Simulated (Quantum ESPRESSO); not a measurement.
Input of a Quantum ESPRESSO 7.5 run:

File pw.in:

```
&CONTROL
  calculation = 'scf'
  prefix = 'pwscf'
  outdir = './tmp'
  pseudo_dir = './pseudo'
  tprnfor = .true.
  tstress = .true.
  disk_io = 'low'
/
&SYSTEM
  ibrav = 0
  celldm(1) = 8
  nat = 3
  ntyp = 2
  ecutwfc = 56
  ecutrho = 448
  nbnd = 30
  occupations = 'smearing'
  smearing = 'fd'
  degauss = 0.00367493
/
&ELECTRONS
  conv_thr = 6d-10
  electron_maxstep = 120
  mixing_beta = 0.5
/
ATOMIC_SPECIES
W    183.8400 w_pbesol_v1.2.uspp.F.UPF
Ge    72.6300 ge_pbesol_v1.4.uspp.F.UPF
CELL_PARAMETERS alat
 -0.3921181708598   0.3921181708598   0.9675397758084
  0.3921181708598  -0.3921181708598   0.9675397758084
  0.3921181708598   0.3921181708598  -0.9675397758084
ATOMIC_POSITIONS crystal
W      0.0000000000    0.0000000000    0.0000000000
Ge     0.6667000000    0.6667000000    0.0000000000
Ge     0.3333000000    0.3333000000    0.0000000000
K_POINTS automatic
11 11 11 0 0 0
```

Contents of pp_density.in:

```
&INPUTPP
  prefix = 'pwscf'
  outdir = './tmp'
  filplot = 'density.dat'
  plot_num = 0
/
&PLOT
  nfile = 1
  filepp(1) = 'density.dat'
  iflag = 3
  output_format = 6
  fileout = 'density.cube'
/
```

File pp_potential.in:

```
&INPUTPP
  prefix = 'pwscf'
  outdir = './tmp'
  filplot = 'potential.dat'
  plot_num = 11
/
&PLOT
  nfile = 1
  filepp(1) = 'potential.dat'
  iflag = 3
  output_format = 6
  fileout = 'potential.cube'
/
```

Potentials or basis: GBRV 1.5 PBEsol.

Launch:

```bash
$ OMP_NUM_THREADS=1 mpirun -n 2 pw.x -nk 2 -in pw.in > pw.out
$ OMP_NUM_THREADS=1 mpirun -n 1 pp.x -in pp_density.in > pp_density.out
$ OMP_NUM_THREADS=1 mpirun -n 1 pp.x -in pp_potential.in > pp_potential.out
```

Task: Predict the band gap on the k mesh.

Result: None (metal or under the smearing width).

Task: What does it give for the pressure?

Result: -2.2 GPa.

Task: Predict the largest force.

Result: 0.609 eV/Å.

Forces on the atoms (eV/Å):
```
W    0.000  0.000  0.000
Ge   0.000  0.000 -0.609
Ge   0.000  0.000  0.609
```

Caveat: the cell's inner coordinates are idealised or old, which leaves forces on the atoms. Spin-orbit coupling is left out, which matters for the levels of W.

Timing: the PBEsol single point behind this (3 atoms in its input) took 2.1 min (wall time) on 2 MPI ranks of Arm Neoverse V1. The host was shared, so the time is rough.
